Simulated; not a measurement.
**C₆H₁₅ClO₃Ti: single points with varied inputs**

How do the results and run time of C₆H₁₅ClO₃Ti respond when the settings are drawn wide?

The runs use an electronic-structure code, Gaussian basis; the settings change from run to run.

## Step 1: The molecule

An earlier PBE0-D4 in a triple-zeta def2 set relaxation fixed the geometry.

SMILES `CC[O][Ti]([Cl])([O]CC)[O]CC`, 26 atoms, charge 0, spin multiplicity 1.

Atoms are counted from 1 here; the program's logs count them from 0.

Bond lengths: C1–C2 1.512 Å, C1–H12 1.092 Å, C1–H13 1.093 Å, C1–H14 1.093 Å, C2–O3 1.397 Å, C2–H15 1.096 Å, C2–H16 1.097 Å, O3–Ti4 1.767 Å, Ti4–Cl5 2.242 Å, Ti4–O6 1.767 Å, Ti4–O9 1.767 Å, O6–C7 1.397 Å, C7–C8 1.512 Å, C7–H17 1.096 Å, C7–H18 1.097 Å, C8–H19 1.093 Å, C8–H20 1.093 Å, C8–H21 1.092 Å and more. Angles: C2–C1–H12 110.7°, C2–C1–H13 110.7°, C2–C1–H14 110.2°, H12–C1–H13 108.3°, H12–C1–H14 108.5°, H13–C1–H14 108.3°, C1–C2–O3 112.2°, C1–C2–H15 110.4°, C1–C2–H16 110.4°, O3–C2–H15 108.2°, O3–C2–H16 108.2°, H15–C2–H16 107.3°, C2–O3–Ti4 152.0°, O3–Ti4–Cl5 110.3°, O3–Ti4–O6 108.7°, O3–Ti4–O9 108.7°, Cl5–Ti4–O6 110.3°, Cl5–Ti4–O9 110.3° and more.

As a file:

```mol
C6H15ClO3Ti
  3D, bonds by distance, orders not assigned

 26 25  0  0  0  0  0  0  0  0999 V2000
   -1.0168    1.0320    2.4016 C   0  0
   -1.3263   -0.4473    2.3441 C   0  0
   -0.4433   -1.1388    1.5112 O   0  0
    0.9728   -1.2125    0.4573 Ti  0  0
    2.3235   -2.8876    1.0871 Cl  0  0
    1.8277    0.3307    0.5506 O   0  0
    2.2418    1.5487    0.0064 C   0  0
    1.6856    1.7719   -1.3821 C   0  0
    0.4284   -1.4579   -1.2053 O   0  0
   -0.5693   -1.5416   -2.1793 C   0  0
   -1.9411   -1.2397   -1.6186 C   0  0
   -0.0031    1.2004    2.7704 H   0  0
   -1.1002    1.4836    1.4099 H   0  0
   -1.7182    1.5380    3.0694 H   0  0
   -1.2684   -0.8895    3.3456 H   0  0
   -2.3460   -0.6113    1.9740 H   0  0
    3.3378    1.5584   -0.0143 H   0  0
    1.9215    2.3522    0.6811 H   0  0
    2.0382    2.7265   -1.7803 H   0  0
    0.5931    1.7902   -1.3631 H   0  0
    2.0029    0.9753   -2.0579 H   0  0
   -0.3218   -0.8392   -2.9849 H   0  0
   -0.5446   -2.5503   -2.6078 H   0  0
   -1.9797   -0.2249   -1.2151 H   0  0
   -2.6964   -1.3262   -2.4035 H   0  0
   -2.1924   -1.9368   -0.8166 H   0  0
  1  2  8  0
  2  3  8  0
  3  4  8  0
  4  5  8  0
  4  6  8  0
  6  7  8  0
  7  8  8  0
  4  9  8  0
  9 10  8  0
 10 11  8  0
  1 12  8  0
  1 13  8  0
  1 14  8  0
  2 15  8  0
  2 16  8  0
  7 17  8  0
  7 18  8  0
  8 19  8  0
  8 20  8  0
  8 21  8  0
 10 22  8  0
 10 23  8  0
 11 24  8  0
 11 25  8  0
 11 26  8  0
M  END
```

## Step 2: B3LYP5/ANO-RCC-VTZP

This run has a point charge of 1.00 e beside it, the search for lower states set to full.

The input, in.yaml:

```yaml
crystal:
  periodic: [false, false, false]
  atoms:
    - {symbol: C, position_ang: [-1.016844, 1.031963, 2.401562]}
    - {symbol: C, position_ang: [-1.326330, -0.447324, 2.344103]}
    - {symbol: O, position_ang: [-0.443336, -1.138785, 1.511215]}
    - {symbol: Ti, position_ang: [0.972835, -1.212490, 0.457315]}
    - {symbol: Cl, position_ang: [2.323470, -2.887635, 1.087122]}
    - {symbol: O, position_ang: [1.827654, 0.330715, 0.550585]}
    - {symbol: C, position_ang: [2.241834, 1.548672, 0.006411]}
    - {symbol: C, position_ang: [1.685579, 1.771925, -1.382095]}
    - {symbol: O, position_ang: [0.428366, -1.457890, -1.205310]}
    - {symbol: C, position_ang: [-0.569335, -1.541587, -2.179285]}
    - {symbol: C, position_ang: [-1.941127, -1.239735, -1.618561]}
    - {symbol: H, position_ang: [-0.003087, 1.200389, 2.770395]}
    - {symbol: H, position_ang: [-1.100216, 1.483571, 1.409942]}
    - {symbol: H, position_ang: [-1.718202, 1.537979, 3.069398]}
    - {symbol: H, position_ang: [-1.268404, -0.889472, 3.345551]}
    - {symbol: H, position_ang: [-2.345962, -0.611268, 1.973978]}
    - {symbol: H, position_ang: [3.337829, 1.558397, -0.014298]}
    - {symbol: H, position_ang: [1.921517, 2.352239, 0.681130]}
    - {symbol: H, position_ang: [2.038158, 2.726460, -1.780256]}
    - {symbol: H, position_ang: [0.593128, 1.790162, -1.363101]}
    - {symbol: H, position_ang: [2.002932, 0.975287, -2.057938]}
    - {symbol: H, position_ang: [-0.321826, -0.839209, -2.984896]}
    - {symbol: H, position_ang: [-0.544626, -2.550340, -2.607765]}
    - {symbol: H, position_ang: [-1.979715, -0.224904, -1.215057]}
    - {symbol: H, position_ang: [-2.696400, -1.326154, -2.403462]}
    - {symbol: H, position_ang: [-2.192389, -1.936766, -0.816583]}
basis:
  gaussian: {orbitals: ANO-RCC-VTZP, point_charges: [{charge: 1.00, position_ang: [6.591, -0.139, 0.386]}]}
hamiltonian: {xc: {name: B3LYP5}}
scf: {lower_state_search: full}
```

Started as:

```
> dft run in.yaml --threads 11 --pin off --events-out ev --progress --plain --max-ram 174080MiB --backend cuda --devices 0, --max-vram 75GiB
```

The log of the run:

```text
Functional definition: B3LYP5
  name "B3LYP5"
  cite "Stephens, Devlin, Chabalowski & Frisch, J. Phys. Chem. 98, 11623 (1994) doi:10.1021/j100096a001"
  cite "Becke, Phys. Rev. A 38, 3098 (1988) doi:10.1103/PhysRevA.38.3098"
  cite "Lee, Yang & Parr, Phys. Rev. B 37, 785 (1988) doi:10.1103/PhysRevB.37.785"
  cite "Vosko, Wilk & Nusair, Can. J. Phys. 58, 1200 (1980) doi:10.1139/p80-159"
  parameter a0 = 0.2
  parameter ax = 0.72
  parameter ac = 0.81
  exchange = (1 - a0 - ax)*slater_x + ax*b88_x + a0*exact_x
  correlation = (1 - ac)*vwn5_c + ac*lyp_c
3717 factors; their error is unknown
mean field evaluation 1: about -48384.0721 eV, gradient 1.2e2 eV
mean field evaluation 2: about -48004.1101 eV, gradient 5.1e2 eV
mean field evaluation 4: about -48409.0662 eV, gradient 5.0e1 eV
mean field evaluation 8: about -48413.2818 eV, gradient 6.3e-1 eV
mean field evaluation 16: about -48413.3344 eV, gradient 2.7e-3 eV
mean field evaluation 32: about -48318.4559 eV, gradient 1.7e2 eV
mean field evaluation 64: about -48367.8122 eV, gradient 6.6e1 eV
mean field evaluation 96: about -48413.3344 eV, gradient 3.6e-4 eV
mean field evaluation 128: about -48064.9557 eV, gradient 5.0e2 eV
mean field -48413.33443304 eV, -1779.1572246775 hartree, gradient 6.7e-5 eV, S^2 0.000000; 4 other end points of the search recorded, 0 dependent functions left out
reference -48413.33492791 eV, -1779.1572428637 hartree; 57, 57 occupied and 516, 516 virtual orbitals, 3717 factors
Total energy: -48413.33492791 eV, -1779.1572428637 hartree
Relativity: scalar
```

It took 14 s on 1 × H100 with 11 threads of AMD EPYC 7R13, shared host; peak host memory 1.7 GiB.

## Step 3: PBEsol/cc-pVTZ-DK

Changes to in.yaml since step 2:

```diff
@@ -30,4 +30,4 @@
 basis:
-  gaussian: {orbitals: ANO-RCC-VTZP, point_charges: [{charge: 1.00, position_ang: [6.591, -0.139, 0.386]}]}
-hamiltonian: {xc: {name: B3LYP5}}
-scf: {lower_state_search: full}
+  gaussian: {orbitals: cc-pVTZ-DK}
+hamiltonian: {xc: {name: PBEsol}}
+output: {forces: true}
```

Same command.

The log of the run:

```text
Functional definition: PBEsol
  name "PBEsol"
  cite "Perdew et al., Phys. Rev. Lett. 100, 136406 (2008) doi:10.1103/PhysRevLett.100.136406"
  cite "Perdew, Burke & Ernzerhof, Phys. Rev. Lett. 77, 3865 (1996) doi:10.1103/PhysRevLett.77.3865"
  parent pbesol
  exchange = pbesol_x
  correlation = pbesol_c
3159 factors; their error is unknown
mean field evaluation 1: about -48269.9802 eV, gradient 1.2e2 eV
mean field evaluation 2: about -47936.9207 eV, gradient 4.5e2 eV
mean field evaluation 4: about -48281.8632 eV, gradient 1.2e2 eV
mean field evaluation 8: about -48302.4047 eV, gradient 1.5e0 eV
mean field evaluation 16: about -48302.3347 eV, gradient 4.9e-2 eV
mean field -48302.33470917 eV, -1775.0780600636 hartree, gradient 4.6e-5 eV, S^2 0.000000; 0 other end points of the search recorded, 0 dependent functions left out
the calculation of the forces begins
reference -48302.33478919 eV, -1775.0780630043 hartree; 57, 57 occupied and 525, 525 virtual orbitals, 3159 factors
Total energy: -48302.33478919 eV, -1775.0780630043 hartree
Relativity: scalar
Atom 0 at    -1.016844     1.031963     2.401562 Å, force    -0.068793    -0.222721     0.007964 eV/Å
Atom 1 at    -1.326330    -0.447324     2.344103 Å, force     0.156093     0.210864    -0.082211 eV/Å
Atom 2 at    -0.443336    -1.138785     1.511215 Å, force    -0.088543    -0.087913     0.044573 eV/Å
Atom 3 at     0.972835    -1.212490     0.457315 Å, force     0.175429    -0.219598     0.082027 eV/Å
Atom 4 at     2.323470    -2.887635     1.087122 Å, force     0.025013    -0.031332     0.012178 eV/Å
Atom 5 at     1.827654     0.330715     0.550585 Å, force     0.073444     0.060677     0.094708 eV/Å
Atom 6 at     2.241834     1.548672     0.006411 Å, force    -0.154662    -0.089209    -0.209690 eV/Å
Atom 7 at     1.685579     1.771925    -1.382095 Å, force     0.098376    -0.009369     0.209844 eV/Å
Atom 8 at     0.428366    -1.457890    -1.205310 Å, force     0.061820    -0.027322    -0.116318 eV/Å
Atom 9 at    -0.569335    -1.541587    -2.179285 Å, force    -0.158554     0.070266     0.214056 eV/Å
Atom 10 at    -1.941127    -1.239735    -1.618561 Å, force     0.199050    -0.050499    -0.109419 eV/Å
Atom 11 at    -0.003087     1.200389     2.770395 Å, force     0.290529     0.041921     0.104439 eV/Å
Atom 12 at    -1.100216     1.483571     1.409942 Å, force    -0.024015     0.121516    -0.277166 eV/Å
Atom 13 at    -1.718202     1.537979     3.069398 Å, force    -0.193546     0.150730     0.188611 eV/Å
Atom 14 at    -1.268404    -0.889472     3.345551 Å, force     0.005047    -0.139035     0.314369 eV/Å
Atom 15 at    -2.345962    -0.611268     1.973978 Å, force    -0.326135    -0.052637    -0.101900 eV/Å
Atom 16 at     3.337829     1.558397    -0.014298 Å, force     0.343756     0.014877    -0.001377 eV/Å
Atom 17 at     1.921517     2.352239     0.681130 Å, force    -0.087696     0.260400     0.210246 eV/Å
Atom 18 at     2.038158     2.726460    -1.780256 Å, force     0.096453     0.267645    -0.120809 eV/Å
Atom 19 at     0.593128     1.790162    -1.363101 Å, force    -0.303578     0.004422     0.010285 eV/Å
Atom 20 at     2.002932     0.975287    -2.057938 Å, force     0.092063    -0.230636    -0.188047 eV/Å
Atom 21 at    -0.321826    -0.839209    -2.984896 Å, force     0.073398     0.210116    -0.263765 eV/Å
Atom 22 at    -0.544626    -2.550340    -2.607765 Å, force     0.007420    -0.310698    -0.145877 eV/Å
Atom 23 at    -1.979715    -0.224904    -1.215057 Å, force    -0.006296     0.281520     0.111243 eV/Å
Atom 24 at    -2.696400    -1.326154    -2.403462 Å, force    -0.220036    -0.023861    -0.215830 eV/Å
Atom 25 at    -2.192389    -1.936766    -0.816583 Å, force    -0.066038    -0.200121     0.227866 eV/Å
Dipole moment:    -0.629953     0.783189    -0.294647 e Å
```

Wall time 3.8 s (1 × H100 with 11 threads of AMD EPYC 7R13, shared host); peak host memory 1.2 GiB.

Largest force 0.346 eV/Å, dipole 5.03 D.

## Step 4: wB97/def2-SVP

Options: atoms shaken by 0.15 Å.

The input, in.yaml:

```yaml
crystal:
  periodic: [false, false, false]
  atoms:
    - {symbol: C, position_ang: [-0.931767, 1.267441, 2.365113]}
    - {symbol: C, position_ang: [-1.450372, -0.541933, 2.541590]}
    - {symbol: O, position_ang: [-0.469745, -1.193612, 1.484007]}
    - {symbol: Ti, position_ang: [1.249625, -1.129552, 0.395611]}
    - {symbol: Cl, position_ang: [2.171693, -2.878655, 1.123459]}
    - {symbol: O, position_ang: [1.940222, -0.068886, 0.696547]}
    - {symbol: C, position_ang: [2.392070, 1.515699, 0.004636]}
    - {symbol: C, position_ang: [1.498383, 1.903039, -1.205263]}
    - {symbol: O, position_ang: [0.215379, -1.536252, -0.888032]}
    - {symbol: C, position_ang: [-0.495061, -1.876206, -2.358659]}
    - {symbol: C, position_ang: [-1.919840, -1.291135, -1.443750]}
    - {symbol: H, position_ang: [0.273899, 1.496605, 2.338736]}
    - {symbol: H, position_ang: [-1.167683, 1.409265, 1.336446]}
    - {symbol: H, position_ang: [-1.654983, 1.480540, 3.115702]}
    - {symbol: H, position_ang: [-1.118937, -0.863546, 3.524265]}
    - {symbol: H, position_ang: [-2.314263, -0.891652, 1.962108]}
    - {symbol: H, position_ang: [3.249276, 1.702610, 0.105957]}
    - {symbol: H, position_ang: [1.939338, 2.377270, 0.644863]}
    - {symbol: H, position_ang: [2.046713, 2.788541, -1.502111]}
    - {symbol: H, position_ang: [0.548591, 1.756849, -1.521566]}
    - {symbol: H, position_ang: [1.909334, 1.102759, -2.023124]}
    - {symbol: H, position_ang: [-0.372543, -0.912400, -2.847680]}
    - {symbol: H, position_ang: [-0.562647, -2.471259, -2.384045]}
    - {symbol: H, position_ang: [-2.164309, -0.321349, -1.135924]}
    - {symbol: H, position_ang: [-2.871810, -1.397020, -2.602564]}
    - {symbol: H, position_ang: [-2.276178, -1.956829, -0.846064]}
basis:
  gaussian: {orbitals: def2-SVP}
hamiltonian: {xc: {name: wB97}}
```

Started as:

```
> dft run in.yaml --threads 11 --pin off --events-out ev --progress --plain --max-ram 174080MiB --backend cpu
```

The log of the run:

```text
Functional definition: wB97
  name "wB97"
  cite "Chai & Head-Gordon, J. Chem. Phys. 128, 084106 (2008) doi:10.1063/1.2834918"
  cite "Becke, J. Chem. Phys. 107, 8554 (1997) doi:10.1063/1.475007"
  parameter omega = 0.4/bohr
  parameter cx1 = 1.13116
  parameter cx2 = -2.74915
  parameter cx3 = 12.0900
  parameter cx4 = -5.71642
  parameter css1 = -2.55352
  parameter css2 = 11.8926
  parameter css3 = -26.9452
  parameter css4 = 17.0927
  parameter cos1 = 3.99051
  parameter cos2 = -17.0066
  parameter cos3 = 1.07292
  parameter cos4 = 8.88211
  # The coefficients of nought are those of the uniform gas.
  exchange = spin_sum(e_x_unif_sr(omega)*poly(b97_u_x, 1, cx1, cx2, cx3, cx4)) + exact_x_lr(omega)
  correlation = spin_sum(e_c_pw_same_spin*poly(b97_u_same, 1, css1, css2, css3, css4))
      + integral(e_c_pw_opposite_spin*poly(b97_u_opposite, 1, cos1, cos2, cos3, cos4))
2822 factors; their error is unknown
817 factors; integrals over basis functions are off by at most 3.2e-5 eV
mean field evaluation 1: about -48185.6807 eV, gradient 8.2e1 eV
mean field evaluation 2: about -48160.7693 eV, gradient 1.5e2 eV
mean field evaluation 4: about -48199.0865 eV, gradient 9.4e0 eV
mean field evaluation 8: about -48199.2811 eV, gradient 4.0e-1 eV
mean field evaluation 16: about -48199.1570 eV, gradient 2.9e-3 eV
mean field -48199.15702407 eV, -1771.2863500724 hartree, gradient 4.3e-5 eV, S^2 0.000000; 0 other end points of the search recorded, 0 dependent functions left out
reference -48199.15700105 eV, -1771.2863492265 hartree; 57, 57 occupied and 193, 193 virtual orbitals, 2822 factors
Total energy: -48199.15700105 eV, -1771.2863492265 hartree
```

It took 5 s on 11 threads of AMD EPYC 7R13, shared host; peak memory 1 GiB.

## Step 5: wB97X/def2-mTZVPP

Options: charge +1, multiplicity 2, coordinates scaled by 1.12, relativity set to none, the search for lower states set to light.

The input, in.yaml:

```yaml
crystal:
  periodic: [false, false, false]
  atoms:
    - {symbol: C, position_ang: [-1.138866, 1.155798, 2.689750]}
    - {symbol: C, position_ang: [-1.485490, -0.501003, 2.625395]}
    - {symbol: O, position_ang: [-0.496536, -1.275439, 1.692561]}
    - {symbol: Ti, position_ang: [1.089575, -1.357989, 0.512193]}
    - {symbol: Cl, position_ang: [2.602286, -3.234151, 1.217576]}
    - {symbol: O, position_ang: [2.046972, 0.370401, 0.616656]}
    - {symbol: C, position_ang: [2.510854, 1.734513, 0.007181]}
    - {symbol: C, position_ang: [1.887848, 1.984556, -1.547947]}
    - {symbol: O, position_ang: [0.479770, -1.632837, -1.349947]}
    - {symbol: C, position_ang: [-0.637655, -1.726578, -2.440800]}
    - {symbol: C, position_ang: [-2.174063, -1.388503, -1.812789]}
    - {symbol: H, position_ang: [-0.003458, 1.344435, 3.102843]}
    - {symbol: H, position_ang: [-1.232242, 1.661600, 1.579135]}
    - {symbol: H, position_ang: [-1.924386, 1.722537, 3.437725]}
    - {symbol: H, position_ang: [-1.420612, -0.996209, 3.747017]}
    - {symbol: H, position_ang: [-2.627477, -0.684620, 2.210855]}
    - {symbol: H, position_ang: [3.738369, 1.745405, -0.016014]}
    - {symbol: H, position_ang: [2.152099, 2.634508, 0.762865]}
    - {symbol: H, position_ang: [2.282737, 3.053635, -1.993887]}
    - {symbol: H, position_ang: [0.664303, 2.004981, -1.526673]}
    - {symbol: H, position_ang: [2.243284, 1.092322, -2.304890]}
    - {symbol: H, position_ang: [-0.360445, -0.939914, -3.343084]}
    - {symbol: H, position_ang: [-0.609981, -2.856381, -2.920697]}
    - {symbol: H, position_ang: [-2.217281, -0.251892, -1.360864]}
    - {symbol: H, position_ang: [-3.019968, -1.485292, -2.691878]}
    - {symbol: H, position_ang: [-2.455475, -2.169177, -0.914573]}
basis:
  gaussian: {orbitals: def2-mTZVPP}
total_charge: 1
magnetization: {spin_polarized: true, initial_magnetization: 1}
hamiltonian: {xc: {name: wB97X}, pseudopotentials: {relativity: none}}
scf: {lower_state_search: light}
```

Started as:

```
> dft run in.yaml --threads 11 --pin off --events-out ev --progress --plain --max-ram 174080MiB --backend cuda --devices 0, --max-vram 75GiB
```

The log of the run:

```text
Functional definition: wB97X
  name "wB97X"
  cite "Chai & Head-Gordon, J. Chem. Phys. 128, 084106 (2008) doi:10.1063/1.2834918"
  cite "Becke, J. Chem. Phys. 107, 8554 (1997) doi:10.1063/1.475007"
  parameter omega = 0.3/bohr
  parameter cx = 0.157706
  parameter cx1 = 0.726479
  parameter cx2 = 1.04760
  parameter cx3 = -5.70635
  parameter cx4 = 13.2794
  parameter css1 = -4.33879
  parameter css2 = 18.2308
  parameter css3 = -31.7430
  parameter css4 = 17.2901
  parameter cos1 = 2.37031
  parameter cos2 = -11.3995
  parameter cos3 = 6.58405
  parameter cos4 = -3.78132
  # The coefficients of nought are those of the uniform gas.
  exchange = spin_sum(e_x_unif_sr(omega)*poly(b97_u_x, 1 - cx, cx1, cx2, cx3, cx4)) + cx*exact_x_sr(omega)
      + exact_x_lr(omega)
  correlation = spin_sum(e_c_pw_same_spin*poly(b97_u_same, 1, css1, css2, css3, css4))
      + integral(e_c_pw_opposite_spin*poly(b97_u_opposite, 1, cos1, cos2, cos3, cos4))
3080 factors; their error is unknown
715 factors; integrals over basis functions are off by at most 9.1e-6 eV
mean field evaluation 1: about -48208.1207 eV, gradient 8.1e1 eV
mean field evaluation 2: about -47631.3566 eV, gradient 4.2e2 eV
mean field evaluation 4: about -48232.1660 eV, gradient 2.9e1 eV
mean field evaluation 8: about -48235.4750 eV, gradient 1.1e0 eV
mean field evaluation 16: about -48235.6146 eV, gradient 2.3e-1 eV
mean field evaluation 32: about -48235.7679 eV, gradient 9.4e-3 eV
mean field evaluation 64: about -48235.7673 eV, gradient 9.3e-2 eV
mean field evaluation 96: about -48235.7356 eV, gradient 1.1e0 eV
mean field -48235.76844684 eV, -1772.6317950431 hartree, gradient 2.1e-6 eV, S^2 0.925571; 12 other end points of the search recorded, 0 dependent functions left out
reference -48235.76839676 eV, -1772.6317932029 hartree; 57, 56 occupied and 264, 265 virtual orbitals, 3080 factors
Total energy: -48235.76839676 eV, -1772.6317932029 hartree
```

It took 20 s on 1 × H100 with 11 threads of AMD EPYC 7R13, shared host; peak host memory 1.4 GiB.

⟨S²⟩ 0.926. The spin excess of 0.18 shows a contaminated determinant.

[end of part 1 of 2]
